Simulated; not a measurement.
**C₂H₇FGaN: a spread of methods and bases**

How do the results and run time of C₂H₇FGaN respond when the settings are drawn wide?

Program: an electronic-structure code, Gaussian basis. Level of theory: the settings change from run to run. These are calculated values, not measurements.

## 1. The molecule

An earlier PBE0-D4 in a triple-zeta def2 set relaxation fixed the geometry.

SMILES `C[N]([GaH2])CF`, 12 atoms, charge 0, spin multiplicity 1.

Atoms are counted from 1 here; the program's logs count them from 0.

Bond lengths: C1–N2 1.449 Å, C1–H6 1.098 Å, C1–H7 1.091 Å, C1–H8 1.095 Å, N2–Ga3 1.834 Å, N2–C4 1.403 Å, Ga3–H9 1.559 Å, Ga3–H10 1.559 Å, C4–F5 1.404 Å, C4–H11 1.093 Å, C4–H12 1.098 Å. Angles: N2–C1–H6 110.9°, N2–C1–H7 110.2°, N2–C1–H8 111.8°, H6–C1–H7 107.9°, H6–C1–H8 107.9°, H7–C1–H8 108.0°, C1–N2–Ga3 123.5°, C1–N2–C4 114.5°, Ga3–N2–C4 121.6°, N2–Ga3–H9 115.9°, N2–Ga3–H10 115.4°, H9–Ga3–H10 128.7°, N2–C4–F5 111.9°, N2–C4–H11 110.9°, N2–C4–H12 111.8°, F5–C4–H11 106.5°, F5–C4–H12 105.1°, H11–C4–H12 110.4°.

## 2. wB97/def2-TZVPD

Options: coordinates scaled by 1.05.

Contents of in.yaml:

```yaml
crystal:
  periodic: [false, false, false]
  atoms:
    - {symbol: C, position_ang: [-1.302213, 0.157122, 0.705884]}
    - {symbol: N, position_ang: [0.073839, 0.009866, 0.072855]}
    - {symbol: Ga, position_ang: [1.421976, 1.384335, 0.126672]}
    - {symbol: C, position_ang: [0.252721, -1.216992, -0.723313]}
    - {symbol: F, position_ang: [-0.499867, -1.166029, -1.989325]}
    - {symbol: H, position_ang: [-1.537704, -0.739691, 1.390385]}
    - {symbol: H, position_ang: [-1.345057, 1.107965, 1.343495]}
    - {symbol: H, position_ang: [-2.132385, 0.223216, -0.086642]}
    - {symbol: H, position_ang: [1.049005, 2.717728, 1.000633]}
    - {symbol: H, position_ang: [2.812945, 1.033963, -0.662088]}
    - {symbol: H, position_ang: [1.354902, -1.364248, -1.005629]}
    - {symbol: H, position_ang: [-0.148162, -2.147245, -0.172926]}
basis:
  gaussian: {orbitals: def2-TZVPD}
hamiltonian: {xc: {name: wB97}}
output: {forces: true}
```

Launch:

```
dft run in.yaml --threads 4 --pin off --events-out ev --progress --plain --max-ram 10444MiB
```

What it wrote, cut to the lines that bear on the results:

```text
Functional definition: wB97
  name "wB97"
  cite "Chai & Head-Gordon, J. Chem. Phys. 128, 084106 (2008) doi:10.1063/1.2834918"
  cite "Becke, J. Chem. Phys. 107, 8554 (1997) doi:10.1063/1.475007"
[...]
  # The coefficients of nought are those of the uniform gas.
[...]
      + integral(e_c_pw_opposite_spin*poly(b97_u_opposite, 1, cos1, cos2, cos3, cos4))
1457 factors; their error is unknown
674 factors; integrals over basis functions are off by at most 4.0e-5 eV
[...]
mean field -58778.08709491 eV, -2160.0548595195 hartree, gradient 4.1e-5 eV, S^2 0.000000; 0 other end points of the search recorded, 0 dependent functions left out
[...]
reference -58778.08707940 eV, -2160.0548589495 hartree; 33, 33 occupied and 235, 235 virtual orbitals, 1457 factors
Total energy: -58778.08707940 eV, -2160.0548589495 hartree
Atom 0 at    -1.302213     0.157122     0.705884 Å, force     0.080355    -0.124673    -0.113514 eV/Å
Atom 1 at     0.073839     0.009866     0.072855 Å, force    -0.223724    -0.513865    -0.476711 eV/Å
Atom 2 at     1.421976     1.384335     0.126672 Å, force    -0.592220    -0.610550    -0.023660 eV/Å
Atom 3 at     0.252721    -1.216992    -0.723313 Å, force    -0.081362     0.471050     0.576241 eV/Å
Atom 4 at    -0.499867    -1.166029    -1.989325 Å, force     0.883455    -0.008609     1.509066 eV/Å
Atom 5 at    -1.537704    -0.739691     1.390385 Å, force     0.410318     1.239670    -0.983913 eV/Å
Atom 6 at    -1.345057     1.107965     1.343495 Å, force     0.178711    -1.315283    -0.922801 eV/Å
Atom 7 at    -2.132385     0.223216    -0.086642 Å, force     1.248964    -0.100334     1.062768 eV/Å
Atom 8 at     1.049005     2.717728     1.000633 Å, force     0.255282    -0.963396    -0.622962 eV/Å
Atom 9 at     2.812945     1.033963    -0.662088 Å, force    -0.998089     0.238368     0.562018 eV/Å
Atom 10 at     1.354902    -1.364248    -1.005629 Å, force    -1.616489     0.304052     0.307878 eV/Å
Atom 11 at    -0.148162    -2.147245    -0.172926 Å, force     0.454799     1.383571    -0.874411 eV/Å
Dipole moment:     0.169945     0.113065     0.425666 e Å
```

Run time: 7.5 s. Hardware: 4 threads of Intel Xeon Platinum 8488C, shared host; peak memory 0.76 GiB.

Largest force 1.749 eV/Å, dipole 2.27 D.

## 3. PBE0/def2-TZVP

Options: charge +1, multiplicity 2, restricted open-shell orbitals, atoms shaken by 0.03 Å, a point charge of 2.00 e beside it.

Contents of in.yaml:

```yaml
crystal:
  periodic: [false, false, false]
  atoms:
    - {symbol: C, position_ang: [-1.274738, 0.179696, 0.649261]}
    - {symbol: N, position_ang: [0.108616, 0.056390, 0.051357]}
    - {symbol: Ga, position_ang: [1.393266, 1.309264, 0.131717]}
    - {symbol: C, position_ang: [0.185955, -1.115649, -0.741995]}
    - {symbol: F, position_ang: [-0.518304, -1.070242, -1.924403]}
    - {symbol: H, position_ang: [-1.430708, -0.650069, 1.315938]}
    - {symbol: H, position_ang: [-1.255730, 1.037339, 1.295814]}
    - {symbol: H, position_ang: [-1.989300, 0.150836, -0.061676]}
    - {symbol: H, position_ang: [0.965117, 2.595767, 0.975927]}
    - {symbol: H, position_ang: [2.675542, 0.998732, -0.634103]}
    - {symbol: H, position_ang: [1.295500, -1.307157, -0.993733]}
    - {symbol: H, position_ang: [-0.185169, -2.041625, -0.178633]}
basis:
  gaussian: {orbitals: def2-TZVP, point_charges: [{charge: 2.00, position_ang: [5.319, -0.928, 0.663]}]}
total_charge: 1
magnetization: {spin_polarized: false, initial_magnetization: 1}
hamiltonian: {xc: {name: PBE0}}
output: {forces: true}
```

The command is unchanged.

What it wrote, cut to the lines that bear on the results:

```text
Functional definition: PBE0
  name "PBE0"
  cite "Adamo & Barone, J. Chem. Phys. 110, 6158 (1999) doi:10.1063/1.478522"
  cite "Perdew, Burke & Ernzerhof, Phys. Rev. Lett. 77, 3865 (1996) doi:10.1103/PhysRevLett.77.3865"
  parent pbe
[...]
1392 factors; their error is unknown
[...]
mean field -58746.92815180 eV, -2158.9097894806 hartree, gradient 5.6e-5 eV, S^2 0.750000; 2 other end points of the search recorded, 0 dependent functions left out
[...]
reference -58746.92818543 eV, -2158.9097907165 hartree; 33, 32 occupied and 181, 182 virtual orbitals, 1392 factors
Total energy: -58746.92818543 eV, -2158.9097907165 hartree
Atom 0 at    -1.274738     0.179696     0.649261 Å, force     4.646516     1.054900     2.236364 eV/Å
Atom 1 at     0.108616     0.056390     0.051357 Å, force    -5.292391    -2.512213     0.426133 eV/Å
Atom 2 at     1.393266     1.309264     0.131717 Å, force     1.036984     4.035131     0.974662 eV/Å
Atom 3 at     0.185955    -1.115649    -0.741995 Å, force     1.684171    -3.073892    -1.656948 eV/Å
Atom 4 at    -0.518304    -1.070242    -1.924403 Å, force     0.503681     0.615131     1.385101 eV/Å
Atom 5 at    -1.430708    -0.650069     1.315938 Å, force     0.005680    -1.022953     0.297245 eV/Å
Atom 6 at    -1.255730     1.037339     1.295814 Å, force    -0.469566     0.728965    -0.071828 eV/Å
Atom 7 at    -1.989300     0.150836    -0.061676 Å, force    -2.586097     0.027877    -2.764321 eV/Å
Atom 8 at     0.965117     2.595767     0.975927 Å, force     0.298924    -0.687869    -0.401987 eV/Å
Atom 9 at     2.675542     0.998732    -0.634103 Å, force     0.763041    -0.655671    -0.067992 eV/Å
Atom 10 at     1.295500    -1.307157    -0.993733 Å, force    -1.550197     0.279981     0.043505 eV/Å
Atom 11 at    -0.185169    -2.041625    -0.178633 Å, force     0.301828     1.282142    -0.345341 eV/Å
Dipole moment:    -0.912021    -0.127543     0.530926 e Å
```

It took 9 s on 4 threads of Intel Xeon Platinum 8488C, shared host; peak memory 1 GiB.

Largest force 5.874 eV/Å.

## 4. revPBE0/def2-TZVPP

Set apart from the defaults: atoms shaken by 0.03 Å.

Contents of in.yaml:

```yaml
crystal:
  periodic: [false, false, false]
  atoms:
    - {symbol: C, position_ang: [-1.217333, 0.101431, 0.657966]}
    - {symbol: N, position_ang: [0.013107, 0.041575, 0.065861]}
    - {symbol: Ga, position_ang: [1.299474, 1.348820, 0.097859]}
    - {symbol: C, position_ang: [0.226115, -1.135726, -0.714172]}
    - {symbol: F, position_ang: [-0.447038, -1.105475, -1.903334]}
    - {symbol: H, position_ang: [-1.469328, -0.630092, 1.411565]}
    - {symbol: H, position_ang: [-1.311129, 1.029958, 1.317599]}
    - {symbol: H, position_ang: [-2.011963, 0.144253, -0.043583]}
    - {symbol: H, position_ang: [0.944364, 2.583761, 0.921721]}
    - {symbol: H, position_ang: [2.676417, 0.942786, -0.635351]}
    - {symbol: H, position_ang: [1.277547, -1.275997, -0.937165]}
    - {symbol: H, position_ang: [-0.150598, -2.088656, -0.188650]}
basis:
  gaussian: {orbitals: def2-TZVPP}
hamiltonian: {xc: {name: revPBE0}}
output: {forces: true}
```

Launched as before.

What it wrote, cut to the lines that bear on the results:

```text
Functional definition: revPBE0
  name "revPBE0"
  cite "Zhang & Yang, Phys. Rev. Lett. 80, 890 (1998) doi:10.1103/PhysRevLett.80.890"
  cite "Adamo & Barone, J. Chem. Phys. 110, 6158 (1999) doi:10.1063/1.478522"
  cite "Perdew, Burke & Ernzerhof, Phys. Rev. Lett. 77, 3865 (1996) doi:10.1103/PhysRevLett.77.3865"
[...]
1497 factors; their error is unknown
[...]
mean field -58768.43768686 eV, -2159.7002503144 hartree, gradient 2.1e-5 eV, S^2 0.000000; 0 other end points of the search recorded, 0 dependent functions left out
[...]
reference -58768.43772983 eV, -2159.7002518936 hartree; 33, 33 occupied and 237, 237 virtual orbitals, 1497 factors
Total energy: -58768.43772983 eV, -2159.7002518936 hartree
Atom 0 at    -1.217333     0.101431     0.657966 Å, force    -2.233507     2.528337     2.912857 eV/Å
Atom 1 at     0.013107     0.041575     0.065861 Å, force     2.736926    -1.302738    -1.393628 eV/Å
Atom 2 at     1.299474     1.348820     0.097859 Å, force     0.801336    -0.495816    -0.374270 eV/Å
Atom 3 at     0.226115    -1.135726    -0.714172 Å, force    -0.121048    -1.203874     1.576816 eV/Å
Atom 4 at    -0.447038    -1.105475    -1.903334 Å, force    -0.532148     0.151427    -0.957011 eV/Å
Atom 5 at    -1.469328    -0.630092     1.411565 Å, force     0.240374    -1.124516     0.078770 eV/Å
Atom 6 at    -1.311129     1.029958     1.317599 Å, force     0.112668    -0.680454    -1.068225 eV/Å
Atom 7 at    -2.011963     0.144253    -0.043583 Å, force    -1.079796    -0.000225    -0.742990 eV/Å
Atom 8 at     0.944364     2.583761     0.921721 Å, force    -0.070651     0.481245     0.225076 eV/Å
Atom 9 at     2.676417     0.942786    -0.635351 Å, force    -0.583407     0.238331     0.255269 eV/Å
Atom 10 at     1.277547    -1.275997    -0.937165 Å, force     0.306141     0.104811    -0.087144 eV/Å
Atom 11 at    -0.150598    -2.088656    -0.188650 Å, force     0.423112     1.303471    -0.425520 eV/Å
Dipole moment:     0.081966     0.059095     0.303815 e Å
```

Wall time 3.9 s (4 threads of Intel Xeon Platinum 8488C, shared host); peak memory 0.87 GiB.

Largest force 4.457 eV/Å, dipole 1.54 D.

## 5. rPW86-PBE/def2-mTZVP

This run has the search for lower states set to off.

Contents of in.yaml:

```yaml
crystal:
  periodic: [false, false, false]
  atoms:
    - {symbol: C, position_ang: [-1.240203, 0.149640, 0.672271]}
    - {symbol: N, position_ang: [0.070323, 0.009396, 0.069386]}
    - {symbol: Ga, position_ang: [1.354263, 1.318414, 0.120640]}
    - {symbol: C, position_ang: [0.240687, -1.159040, -0.688870]}
    - {symbol: F, position_ang: [-0.476064, -1.110504, -1.894595]}
    - {symbol: H, position_ang: [-1.464480, -0.704468, 1.324176]}
    - {symbol: H, position_ang: [-1.281006, 1.055205, 1.279519]}
    - {symbol: H, position_ang: [-2.030843, 0.212587, -0.082517]}
    - {symbol: H, position_ang: [0.999053, 2.588313, 0.952984]}
    - {symbol: H, position_ang: [2.678995, 0.984726, -0.630560]}
    - {symbol: H, position_ang: [1.290383, -1.299284, -0.957742]}
    - {symbol: H, position_ang: [-0.141107, -2.044996, -0.164692]}
basis:
  gaussian: {orbitals: def2-mTZVP}
hamiltonian: {xc: {name: rPW86-PBE}}
scf: {lower_state_search: off}
```

Launched as before.

What it wrote, cut to the lines that bear on the results:

```text
Functional definition: rPW86-PBE
  name "rPW86-PBE"
  cite "Murray, Lee & Langreth, J. Chem. Theory Comput. 5, 2754 (2009) doi:10.1021/ct900365q"
  cite "Perdew, Burke & Ernzerhof, Phys. Rev. Lett. 77, 3865 (1996) doi:10.1103/PhysRevLett.77.3865"
  parent pbe
[...]
1332 factors; their error is unknown
[...]
mean field -58809.38153571 eV, -2161.2049090068 hartree, gradient 2.7e-6 eV, S^2 0.000000; 0 other end points of the search recorded, 0 dependent functions left out
reference -58809.38165538 eV, -2161.2049134046 hartree; 33, 33 occupied and 100, 100 virtual orbitals, 1332 factors
Total energy: -58809.38165538 eV, -2161.2049134046 hartree
Checks for a lower state left out: stability, starts, cluster_reference, orbital_swaps, neighbouring_geometries, increment
```

Wall time 1.2 s (4 threads of Intel Xeon Platinum 8488C, shared host); peak memory 0.56 GiB.

(Part 1 of 2 ends here.)
